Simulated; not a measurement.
# RuO2 (singlet): one geometry, many settings at a displaced geometry (v2)

What do other methods and options give for RuO2 (singlet) at this geometry, and how long do they take?

Program: an electronic-structure code, Gaussian basis. Level of theory: the settings change from run to run. These are calculated values, not measurements.

14 further runs of the same task are left out: 7 that didn't finish, 7 set aside as unsound or not needed.

**1. The geometry**

The geometry is a PBE0/def2-TZVP stationary point (not a proven minimum) with its atoms shifted at random (size 0.100 Å). No spin-orbit coupling is included. Elements past krypton take def2 core potentials.

3 atoms, charge 0, spin multiplicity 1.

Atoms are counted from 1 here; the program's logs count them from 0.

Bond lengths: Ru1–O2 1.666 Å, Ru1–O3 1.676 Å. Angles: O2–Ru1–O3 171.3°.

**2. CISD/def2-SVP**

File in.yaml:

```yaml
crystal:
  periodic: [false, false, false]
  atoms:
    - {symbol: Ru, position_ang: [0.084376, 0.005225, -0.005002]}
    - {symbol: O, position_ang: [-0.080498, 0.013599, -1.663109]}
    - {symbol: O, position_ang: [-0.003878, -0.018825, 1.668111]}
basis:
  gaussian: {orbitals: def2-SVP, fitting: {mean_field: def2-universal-jkfit}}
correlation: {active_space: {ras: {orbitals: [10, 0, 43], electrons: 20, max_holes: 2, max_particles: 2}, fixed_orbitals: true}}
output: {forces: true}
```

Command:

```bash
> dft run in.yaml --threads 1 --pin off --events-out ev --progress --plain --max-ram 2393MiB
```

The log of the run:

```text
Functional definition: HF
  name "HF"
  cite "Fock, Z. Phys. 61, 126 (1930) doi:10.1007/BF01340294"
  parent pbe
  exchange = exact_x
  correlation = 0
409 factors; integrals over basis functions are off by at most 9.5e-2 eV
mean field evaluation 1: about -6623.9582 eV, gradient 4.1e1 eV
mean field evaluation 2: about -6622.4982 eV, gradient 5.0e1 eV
mean field evaluation 4: about -6626.9933 eV, gradient 1.2e0 eV
mean field evaluation 8: about -6627.0023 eV, gradient 1.1e-3 eV
mean field evaluation 16: about -6621.1565 eV, gradient 3.0e-6 eV
mean field evaluation 32: about -6622.8957 eV, gradient 1.3e-3 eV
mean field evaluation 64: about -6620.7776 eV, gradient 1.1e1 eV
mean field -6627.00229888 eV, -243.5378425403 hartree, gradient 1.8e-6 eV, S^2 0.000000; 4 other end points of the search recorded, 0 dependent functions left out
reference -6627.00229888 eV, -243.5378425403 hartree; 16, 16 occupied and 43, 43 virtual orbitals, 409 factors
state -6641.80760690 eV, -244.0819275746 hartree
the calculation of the forces begins
Total energy: -6641.80760690 eV, -244.0819275746 hartree
Atom 0 at     0.084376     0.005225    -0.005002 Å, force     0.202741     0.008536     0.348725 eV/Å
Atom 1 at    -0.080498     0.013599    -1.663109 Å, force    -0.094590    -0.013777     0.716327 eV/Å
Atom 2 at    -0.003878    -0.018825     1.668111 Å, force    -0.108151     0.005241    -1.065052 eV/Å
Dipole moment:     0.129382     0.008162    -0.021066 e Å
```

It took 35 s on 1 thread of Intel Xeon at 2.50GHz, shared host; peak memory 0.34 GiB.

From the report: 135,649 determinants.

**3. BCCD/def2-SVP**

File in.yaml:

```yaml
crystal:
  periodic: [false, false, false]
  atoms:
    - {symbol: Ru, position_ang: [0.084376, 0.005225, -0.005002]}
    - {symbol: O, position_ang: [-0.080498, 0.013599, -1.663109]}
    - {symbol: O, position_ang: [-0.003878, -0.018825, 1.668111]}
basis:
  gaussian: {orbitals: def2-SVP}
magnetization: {spin_polarized: false}
hamiltonian: {xc: {name: PBE}}
correlation: {method: bccd, electrons: valence}
scf: {omitted_lower_state_checks: [cluster_reference]}
```

Launched as before.

The log of the run:

```text
Functional definition: PBE
  name "PBE"
  cite "Perdew, Burke & Ernzerhof, Phys. Rev. Lett. 77, 3865 (1996) doi:10.1103/PhysRevLett.77.3865"
  parent pbe
  parameter kappa = 0.804
  parameter beta = 0.06672455060314922
  exchange = pbe_x(kappa = kappa, mu = beta*pi^2/3)
  correlation = pbe_c(beta = beta)
these checks for a lower state are left out or cut short: cluster_reference
590 factors; integrals over basis functions are off by at most 1.2e-3 eV
mean field evaluation 1: about -6660.3356 eV, gradient 6.8e1 eV
mean field evaluation 2: about -6660.3354 eV, gradient 6.8e1 eV
mean field evaluation 4: about -6652.6344 eV, gradient 7.3e1 eV
mean field evaluation 8: about -6668.4497 eV, gradient 4.6e0 eV
mean field evaluation 16: about -6668.4888 eV, gradient 1.6e-3 eV
mean field evaluation 32: about -6663.8943 eV, gradient 1.9e1 eV
mean field evaluation 64: about -6664.6886 eV, gradient 1.6e0 eV
mean field evaluation 96: about -6638.1279 eV, gradient 5.4e1 eV
mean field -6668.48877478 eV, -245.0624424090 hartree, gradient 6.8e-6 eV, S^2 0.000000; 4 other end points of the search recorded, 0 dependent functions left out; unrestricted orbitals would lower it
2 core orbitals not correlated: weight in the atoms' cores, before any rotation towards them, 1.000 or more for the frozen orbitals, at most 0.000 for the correlated occupied ones
reference -6625.41161174 eV, -243.4793858663 hartree; 14, 14 occupied and 43, 43 virtual orbitals, 590 factors
second order -27.01340701 eV of doubles, -1.47162497 eV of singles
cycle   1  -15.63069007 eV  change     1.3e1 eV  update   5.6e-1
cycle   2  -21.89970323 eV  change    -6.3e0 eV  update   6.4e-1
cycle   3  -22.51598567 eV  change   -6.2e-1 eV  update   6.5e-2
cycle   4  -22.47441026 eV  change    4.2e-2 eV  update   2.4e-2
cycle   5  -22.49603610 eV  change   -2.2e-2 eV  update   1.5e-2
cycle   6  -22.52485849 eV  change   -2.9e-2 eV  update   9.8e-3
cycle   7  -22.54283303 eV  change   -1.8e-2 eV  update   4.1e-3
cycle   8  -22.54054100 eV  change    2.3e-3 eV  update   1.3e-3
cycle   9  -22.53853964 eV  change    2.0e-3 eV  update   6.8e-4
cycle  10  -22.53920948 eV  change   -6.7e-4 eV  update   4.2e-4
cycle  11  -22.53957286 eV  change   -3.6e-4 eV  update   2.4e-4
cycle  12  -22.53939115 eV  change    1.8e-4 eV  update   1.6e-4
cycle  13  -22.53971509 eV  change   -3.2e-4 eV  update   8.1e-5
cycle  14  -22.53965171 eV  change    6.3e-5 eV  update   5.0e-5
cycle  15  -22.53956098 eV  change    9.1e-5 eV  update   2.3e-5
cycle  16  -22.53959203 eV  change   -3.1e-5 eV  update   1.4e-5
WARN: the results are in doubt because among natural orbitals full CI differs from the method by -0.508 eV
Total energy: -6647.95120378 eV, -244.3077005956 hartree
In doubt: among natural orbitals full CI differs from the method by -0.508 eV
Checks for a lower state left out: cluster_reference
```

It took 15 s on 1 thread of Intel Xeon at 2.50GHz, shared host.

From the report: correlation -22.5396 eV; largest double amplitude 0.07. Mind the lines of doubt at the end of the log.

**4. CCSD on RHF/def2-SVP**

Edit in.yaml of step 3 so:

```diff
@@ -9,4 +9,3 @@
 magnetization: {spin_polarized: false}
-hamiltonian: {xc: {name: PBE}}
-correlation: {method: bccd, electrons: valence}
-scf: {omitted_lower_state_checks: [cluster_reference]}
+hamiltonian: {pseudopotentials: {relativity: none}}
+correlation: {method: ccsd, electrons: valence}
```

Same command.

The log of the run:

```text
Functional definition: HF
  name "HF"
  cite "Fock, Z. Phys. 61, 126 (1930) doi:10.1007/BF01340294"
  parent pbe
  exchange = exact_x
  correlation = 0
590 factors; integrals over basis functions are off by at most 1.2e-3 eV
mean field evaluation 1: about -6623.9210 eV, gradient 4.1e1 eV
mean field evaluation 2: about -6623.9494 eV, gradient 4.1e1 eV
mean field evaluation 4: about -6626.9201 eV, gradient 5.9e0 eV
mean field evaluation 8: about -6627.0050 eV, gradient 3.4e-1 eV
mean field evaluation 16: about -6626.8821 eV, gradient 5.9e0 eV
mean field evaluation 32: about -6621.1598 eV, gradient 1.0e-5 eV
mean field evaluation 64: about -6626.9786 eV, gradient 1.5e0 eV
mean field evaluation 96: about -6619.9897 eV, gradient 1.6e1 eV
mean field evaluation 128: about -6620.9421 eV, gradient 1.1e1 eV
mean field evaluation 160: about -6622.8978 eV, gradient 1.4e-1 eV
mean field evaluation 192: about -6622.8992 eV, gradient 6.0e-3 eV
mean field evaluation 224: about -6622.8981 eV, gradient 1.6e-3 eV
mean field evaluation 256: about -6620.9218 eV, gradient 2.4e0 eV
mean field evaluation 288: about -6621.1597 eV, gradient 3.9e-2 eV
mean field evaluation 320: about -6621.0639 eV, gradient 3.4e-3 eV
mean field -6627.00589045 eV, -243.5379745283 hartree, gradient 4.6e-6 eV, S^2 0.000000; 4 other end points of the search recorded, 0 dependent functions left out; unrestricted orbitals would lower it
determinant -6627.00589045 eV, -243.5379745283 hartree, with singles and doubles -6648.16170369 eV, -244.3154363247 hartree
determinant -6622.89922210 eV, -243.3870572499 hartree, with singles and doubles -6644.74542704 eV, -244.1898904734 hartree
determinant -6621.15981604 eV, -243.3231352563 hartree, with singles and doubles -6641.11132905 eV, -244.0563398355 hartree
2 core orbitals not correlated: weight in the atoms' cores, before any rotation towards them, 1.000 or more for the frozen orbitals, at most 0.000 for the correlated occupied ones
reference -6627.00589045 eV, -243.5379745283 hartree; 14, 14 occupied and 43, 43 virtual orbitals, 590 factors
second order -23.56276031 eV of doubles, -0.00000000 eV of singles
cycle   1  -21.16714007 eV  change   -1.1e-2 eV  update   3.2e-3
cycle   2  -21.15776227 eV  change    9.4e-3 eV  update   2.5e-3
cycle   3  -21.15816143 eV  change   -4.0e-4 eV  update   1.6e-3
cycle   4  -21.16259637 eV  change   -4.4e-3 eV  update   4.8e-4
cycle   5  -21.16244783 eV  change    1.5e-4 eV  update   3.9e-4
cycle   6  -21.16250748 eV  change   -6.0e-5 eV  update   2.5e-4
cycle   7  -21.16202403 eV  change    4.8e-4 eV  update   1.7e-4
cycle   8  -21.16216014 eV  change   -1.4e-4 eV  update   8.4e-5
cycle   9  -21.16206367 eV  change    9.6e-5 eV  update   5.6e-5
cycle  10  -21.16211555 eV  change   -5.2e-5 eV  update   3.5e-5
cycle  11  -21.16210145 eV  change    1.4e-5 eV  update   2.4e-5
WARN: the results are in doubt because among natural orbitals full CI differs from the method by -0.462 eV
Total energy: -6648.16799191 eV, -244.3156674124 hartree
In doubt: among natural orbitals full CI differs from the method by -0.462 eV
```

Wall time 17 s (1 thread of Intel Xeon at 2.50GHz, shared host).

From the report: correlation -21.1621 eV; T1 0.030; largest double amplitude 0.08. Mind the lines of doubt at the end of the log.

**5. CCSD/def2-SVP**

File in.yaml:

```yaml
crystal:
  periodic: [false, false, false]
  atoms:
    - {symbol: Ru, position_ang: [0.084376, 0.005225, -0.005002]}
    - {symbol: O, position_ang: [-0.080498, 0.013599, -1.663109]}
    - {symbol: O, position_ang: [-0.003878, -0.018825, 1.668111]}
basis:
  gaussian: {orbitals: def2-SVP, point_charges: [{charge: 0.50, position_ang: [3.538, -0.503, 0.060]}]}
magnetization: {spin_polarized: false}
hamiltonian: {xc: {name: r2SCAN}}
correlation: {method: ccsd, electrons: outside_noble_gas}
scf: {lower_state_search: off}
```

The command is unchanged.

The log of the run:

```text
Functional definition: r2SCAN
  name "r2SCAN"
  cite "Furness, Kaplan, Ning, Perdew & Sun, J. Phys. Chem. Lett. 11, 8208 (2020) doi:10.1021/acs.jpclett.0c02405"
  cite "Furness, Kaplan, Ning, Perdew & Sun, J. Phys. Chem. Lett. 11, 9248 (2020) doi:10.1021/acs.jpclett.0c03077"
  parent r2scan
  parameter k0 = 0.174
  parameter k1 = 0.065
  parameter a1 = 4.9479
  exchange = r2scan_x(k0 = k0, k1 = k1, a1 = a1)
  correlation = r2scan_c
these checks for a lower state are left out or cut short: stability, starts, cluster_reference, orbital_swaps, neighbouring_geometries, increment
590 factors; integrals over basis functions are off by at most 1.5e-3 eV
mean field evaluation 1: about -6663.6269 eV, gradient 6.0e1 eV
mean field evaluation 2: about -6663.6305 eV, gradient 6.0e1 eV
mean field evaluation 4: about -6665.1077 eV, gradient 4.6e1 eV
mean field evaluation 8: about -6670.0749 eV, gradient 1.8e0 eV
mean field evaluation 16: about -6670.0804 eV, gradient 6.9e-4 eV
mean field -6670.08042055 eV, -245.1209343122 hartree, gradient 4.4e-6 eV, S^2 0.000000; 0 other end points of the search recorded, 0 dependent functions left out
6 core orbitals not correlated: weight in the atoms' cores, before any rotation towards them, 0.988 or more for the frozen orbitals, at most 0.008 for the correlated occupied ones
reference -6625.45232375 eV, -243.4808820048 hartree; 10, 10 occupied and 43, 43 virtual orbitals, 590 factors
second order -22.43835778 eV of doubles, -1.16506003 eV of singles
cycle   1  -13.34250922 eV  change     1.0e1 eV  update   5.6e-1
cycle   2  -18.00587332 eV  change    -4.7e0 eV  update   5.4e-1
cycle   3  -18.20760088 eV  change   -2.0e-1 eV  update   3.5e-2
cycle   4  -18.24435465 eV  change   -3.7e-2 eV  update   1.6e-2
cycle   5  -18.27607941 eV  change   -3.2e-2 eV  update   9.0e-3
cycle   6  -18.29790412 eV  change   -2.2e-2 eV  update   5.7e-3
cycle   7  -18.30080782 eV  change   -2.9e-3 eV  update   2.7e-3
cycle   8  -18.29160867 eV  change    9.2e-3 eV  update   1.6e-3
cycle   9  -18.29238243 eV  change   -7.7e-4 eV  update   9.4e-4
cycle  10  -18.29479453 eV  change   -2.4e-3 eV  update   5.0e-4
cycle  11  -18.29402977 eV  change    7.6e-4 eV  update   3.5e-4
cycle  12  -18.29453851 eV  change   -5.1e-4 eV  update   1.7e-4
cycle  13  -18.29457747 eV  change   -3.9e-5 eV  update   7.4e-5
cycle  14  -18.29441723 eV  change    1.6e-4 eV  update   4.7e-5
cycle  15  -18.29443246 eV  change   -1.5e-5 eV  update   2.6e-5
cycle  16  -18.29441922 eV  change    1.3e-5 eV  update   1.8e-5
Total energy: -6643.74674297 eV, -244.1531895108 hartree
Checks for a lower state left out: stability, starts, cluster_reference, orbital_swaps, neighbouring_geometries, increment
```

Wall time 6 s (1 thread of Intel Xeon at 2.50GHz, shared host).

From the report: correlation -18.2944 eV; T1 0.013; largest double amplitude 0.08. The orbitals are Kohn-Sham ones, so correlation energy and T1 don't compare with those on Hartree-Fock orbitals.

**6. CCSD(T) on RHF/def2-SVPD**

File in.yaml:

```yaml
crystal:
  periodic: [false, false, false]
  atoms:
    - {symbol: Ru, position_ang: [0.084376, 0.005225, -0.005002]}
    - {symbol: O, position_ang: [-0.080498, 0.013599, -1.663109]}
    - {symbol: O, position_ang: [-0.003878, -0.018825, 1.668111]}
basis:
  gaussian: {orbitals: def2-SVPD}
magnetization: {spin_polarized: false}
hamiltonian: {pseudopotentials: {relativity: scalar}}
correlation: {method: ccsd_t, electrons: outside_noble_gas}
```

The command is unchanged.

The log of the run:

```text
Functional definition: HF
  name "HF"
  cite "Fock, Z. Phys. 61, 126 (1930) doi:10.1007/BF01340294"
  parent pbe
  exchange = exact_x
  correlation = 0
765 factors; integrals over basis functions are off by at most 1.2e-3 eV
mean field evaluation 1: about -6626.4373 eV, gradient 4.6e1 eV
mean field evaluation 2: about -6626.4604 eV, gradient 4.6e1 eV
mean field evaluation 4: about -6630.0391 eV, gradient 6.4e0 eV
mean field evaluation 8: about -6630.1306 eV, gradient 3.4e-1 eV
mean field evaluation 16: about -6626.4339 eV, gradient 4.6e1 eV
mean field evaluation 32: about -6624.3755 eV, gradient 3.3e-6 eV
mean field evaluation 64: about -6626.1891 eV, gradient 6.6e0 eV
mean field evaluation 96: about -6630.1314 eV, gradient 2.1e-6 eV
mean field evaluation 128: about -6624.5499 eV, gradient 1.4e1 eV
mean field evaluation 160: about -6626.0190 eV, gradient 4.1e-1 eV
mean field evaluation 192: about -6626.0223 eV, gradient 4.1e-2 eV
mean field evaluation 224: about -6626.0234 eV, gradient 2.2e-3 eV
mean field evaluation 256: about -6624.3479 eV, gradient 2.0e0 eV
mean field -6630.13142483 eV, -243.6528357979 hartree, gradient 2.1e-6 eV, S^2 0.000000; 4 other end points of the search recorded, 0 dependent functions left out; unrestricted orbitals would lower it
determinant -6630.13142483 eV, -243.6528357979 hartree, with singles and doubles -6647.84715555 eV, -244.3038768939 hartree
determinant -6626.02343761 eV, -243.5018700522 hartree, with singles and doubles -6644.31073103 eV, -244.1739156897 hartree
determinant -6624.37554060 eV, -243.4413109539 hartree, with singles and doubles -6641.10428864 eV, -244.0560811052 hartree
6 core orbitals not correlated: weight in the atoms' cores, before any rotation towards them, 0.990 or more for the frozen orbitals, at most 0.006 for the correlated occupied ones
reference -6630.13142483 eV, -243.6528357979 hartree; 10, 10 occupied and 64, 64 virtual orbitals, 765 factors
second order -19.72980119 eV of doubles, -0.00000000 eV of singles
cycle   1  -17.73155594 eV  change   -1.6e-2 eV  update   3.4e-3
cycle   2  -17.72076867 eV  change    1.1e-2 eV  update   2.6e-3
cycle   3  -17.72241362 eV  change   -1.6e-3 eV  update   1.7e-3
cycle   4  -17.72644342 eV  change   -4.0e-3 eV  update   4.6e-4
cycle   5  -17.72656108 eV  change   -1.2e-4 eV  update   3.4e-4
cycle   6  -17.72647427 eV  change    8.7e-5 eV  update   2.0e-4
cycle   7  -17.72620834 eV  change    2.7e-4 eV  update   1.3e-4
cycle   8  -17.72638357 eV  change   -1.8e-4 eV  update   7.3e-5
cycle   9  -17.72629580 eV  change    8.8e-5 eV  update   4.8e-5
cycle  10  -17.72629030 eV  change    5.5e-6 eV  update   2.6e-5
cycle  11  -17.72629629 eV  change   -6.0e-6 eV  update   1.4e-5
perturbative correction -1.53795106 eV, -0.0565186590 hartree
Total energy: -6649.39567218 eV, -244.3607838302 hartree
Relativity: scalar
```

Run time: 27 s. Hardware: 1 thread of Intel Xeon at 2.50GHz, shared host; peak memory 0.25 GiB.

From the report: correlation -19.2642 eV; T1 0.038; largest double amplitude 0.07.

**7. HF/def2-SVP**

File in.yaml:

```yaml
crystal:
  periodic: [false, false, false]
  atoms:
    - {symbol: Ru, position_ang: [0.084376, 0.005225, -0.005002]}
    - {symbol: O, position_ang: [-0.080498, 0.013599, -1.663109]}
    - {symbol: O, position_ang: [-0.003878, -0.018825, 1.668111]}
basis:
  gaussian: {orbitals: def2-SVP}
magnetization: {spin_polarized: true, initial_magnetization: 0}
hamiltonian: {xc: hf}
accuracy: high
output: {forces: true, orbitals: {seedname: orbitals}}
```

Same command.

The log of the run:

```text
Functional definition: HF
  name "HF"
  cite "Fock, Z. Phys. 61, 126 (1930) doi:10.1007/BF01340294"
  parent pbe
  exchange = exact_x
  correlation = 0
1176 factors; integrals over basis functions are off by at most 8.8e-9 eV
mean field evaluation 1: about -6623.6139 eV, gradient 2.9e1 eV
mean field evaluation 2: about -6623.8216 eV, gradient 3.0e1 eV
mean field evaluation 4: about -6626.9005 eV, gradient 4.3e0 eV
mean field evaluation 8: about -6627.0052 eV, gradient 2.7e-1 eV
mean field evaluation 16: about -6627.0062 eV, gradient 2.1e-8 eV
mean field evaluation 32: about -6627.3420 eV, gradient 4.3e-1 eV
mean field evaluation 64: about -6627.4380 eV, gradient 1.3e-4 eV
mean field evaluation 96: about -6627.3988 eV, gradient 1.0e-1 eV
mean field evaluation 128: about -6627.4378 eV, gradient 1.9e-2 eV
mean field evaluation 160: about -6624.6072 eV, gradient 2.7e0 eV
mean field evaluation 192: about -6626.9512 eV, gradient 2.3e-1 eV
mean field evaluation 224: about -6626.2123 eV, gradient 1.1e0 eV
mean field evaluation 256: about -6626.9308 eV, gradient 4.5e-2 eV
mean field evaluation 288: about -6626.9514 eV, gradient 2.7e-2 eV
mean field evaluation 320: about -6626.9296 eV, gradient 1.4e-1 eV
mean field evaluation 352: about -6623.2444 eV, gradient 2.9e0 eV
mean field evaluation 384: about -6627.4147 eV, gradient 2.7e-1 eV
mean field evaluation 416: about -6616.5833 eV, gradient 2.9e1 eV
mean field evaluation 448: about -6625.7873 eV, gradient 5.3e0 eV
mean field evaluation 480: about -6623.6139 eV, gradient 2.9e1 eV
mean field evaluation 512: about -6627.4377 eV, gradient 8.2e-3 eV
mean field evaluation 544: about -6627.4368 eV, gradient 3.7e-2 eV
mean field evaluation 576: about -6627.4333 eV, gradient 2.2e-1 eV
mean field evaluation 608: about -6627.3179 eV, gradient 1.3e0 eV
mean field evaluation 640: about -6627.4039 eV, gradient 5.9e-2 eV
mean field evaluation 672: about -6627.2882 eV, gradient 1.1e0 eV
mean field evaluation 704: about -6627.3794 eV, gradient 2.2e-1 eV
mean field evaluation 736: about -6627.3721 eV, gradient 2.6e-1 eV
mean field evaluation 768: about -6625.2674 eV, gradient 1.6e1 eV
mean field evaluation 800: about -6626.5682 eV, gradient 1.6e0 eV
mean field evaluation 832: about -6627.4367 eV, gradient 7.1e-3 eV
mean field evaluation 864: about -6625.7288 eV, gradient 6.2e0 eV
mean field evaluation 896: about -6627.0062 eV, gradient 2.0e-3 eV
mean field evaluation 928: about -6613.8639 eV, gradient 3.6e1 eV
mean field evaluation 960: about -6623.9955 eV, gradient 5.6e0 eV
mean field evaluation 992: about -6627.4147 eV, gradient 4.5e-2 eV
mean field evaluation 1024: about -6627.4090 eV, gradient 3.6e-1 eV
mean field evaluation 1056: about -6627.4120 eV, gradient 1.1e-2 eV
mean field evaluation 1088: about -6627.4150 eV, gradient 1.1e-2 eV
mean field evaluation 1120: about -6602.8207 eV, gradient 4.6e1 eV
mean field evaluation 1152: about -6627.3473 eV, gradient 6.8e-1 eV
mean field -6627.43798706 eV, -243.5538537858 hartree, gradient 2.2e-10 eV, S^2 1.727191; 19 other end points of the search recorded, 0 dependent functions left out
the calculation of the forces begins
reference -6627.43798706 eV, -243.5538537858 hartree; 16, 16 occupied and 43, 43 virtual orbitals, 1176 factors
Total energy: -6627.43798706 eV, -243.5538537858 hartree
Atom 0 at     0.084376     0.005225    -0.005002 Å, force     0.867712     0.054455    -0.115880 eV/Å
Atom 1 at    -0.080498     0.013599    -1.663109 Å, force    -0.542931     0.020117    -4.790759 eV/Å
Atom 2 at    -0.003878    -0.018825     1.668111 Å, force    -0.324781    -0.074572     4.906639 eV/Å
Dipole moment:     0.114960     0.007015     0.005334 e Å
```

Wall time 2.7 min (1 thread of Intel Xeon at 2.50GHz, shared host).

From the report: ⟨S²⟩ of the determinant 1.727 (pure singlet: 0.00). The determinant is far from a pure spin state, so its energy mixes those of several spin states (harmless only where they are near-degenerate, as at dissociation).

**8. The runs in one table**

 † marks a result that the program doubts.

```csv
level,correlated,functions,energy (eV),time
CISD/def2-SVP,outside noble gas,59,-6641.8076,35 s
BCCD/def2-SVP (on PBE orbitals) †,valence,59,-6647.9512,15 s
CCSD on RHF/def2-SVP †,valence,59,-6648.1680,17 s
"CCSD/def2-SVP (beside a point charge, on r2SCAN orbitals)",outside noble gas,59,-6643.7467,6 s
CCSD(T) on RHF/def2-SVPD (relativity set),outside noble gas,80,-6649.3957,27 s
HF/def2-SVP,,59,-6627.4380,2.7 min
```

**9. Outcome**

| quantity | value |
| --- | --- |
| runs | 6 |
| quickest | CCSD/def2-SVP (beside a point charge, on r2SCAN orbitals), 6 s |
| slowest | HF/def2-SVP, 2.7 min |

**Reading.** Total energies in different bases, with other cores or another treatment of relativity can't be set against each other. HF/def2-SVP took 27 times as long as CCSD/def2-SVP (beside a point charge, on r2SCAN orbitals); the jobs differ in more than the method.
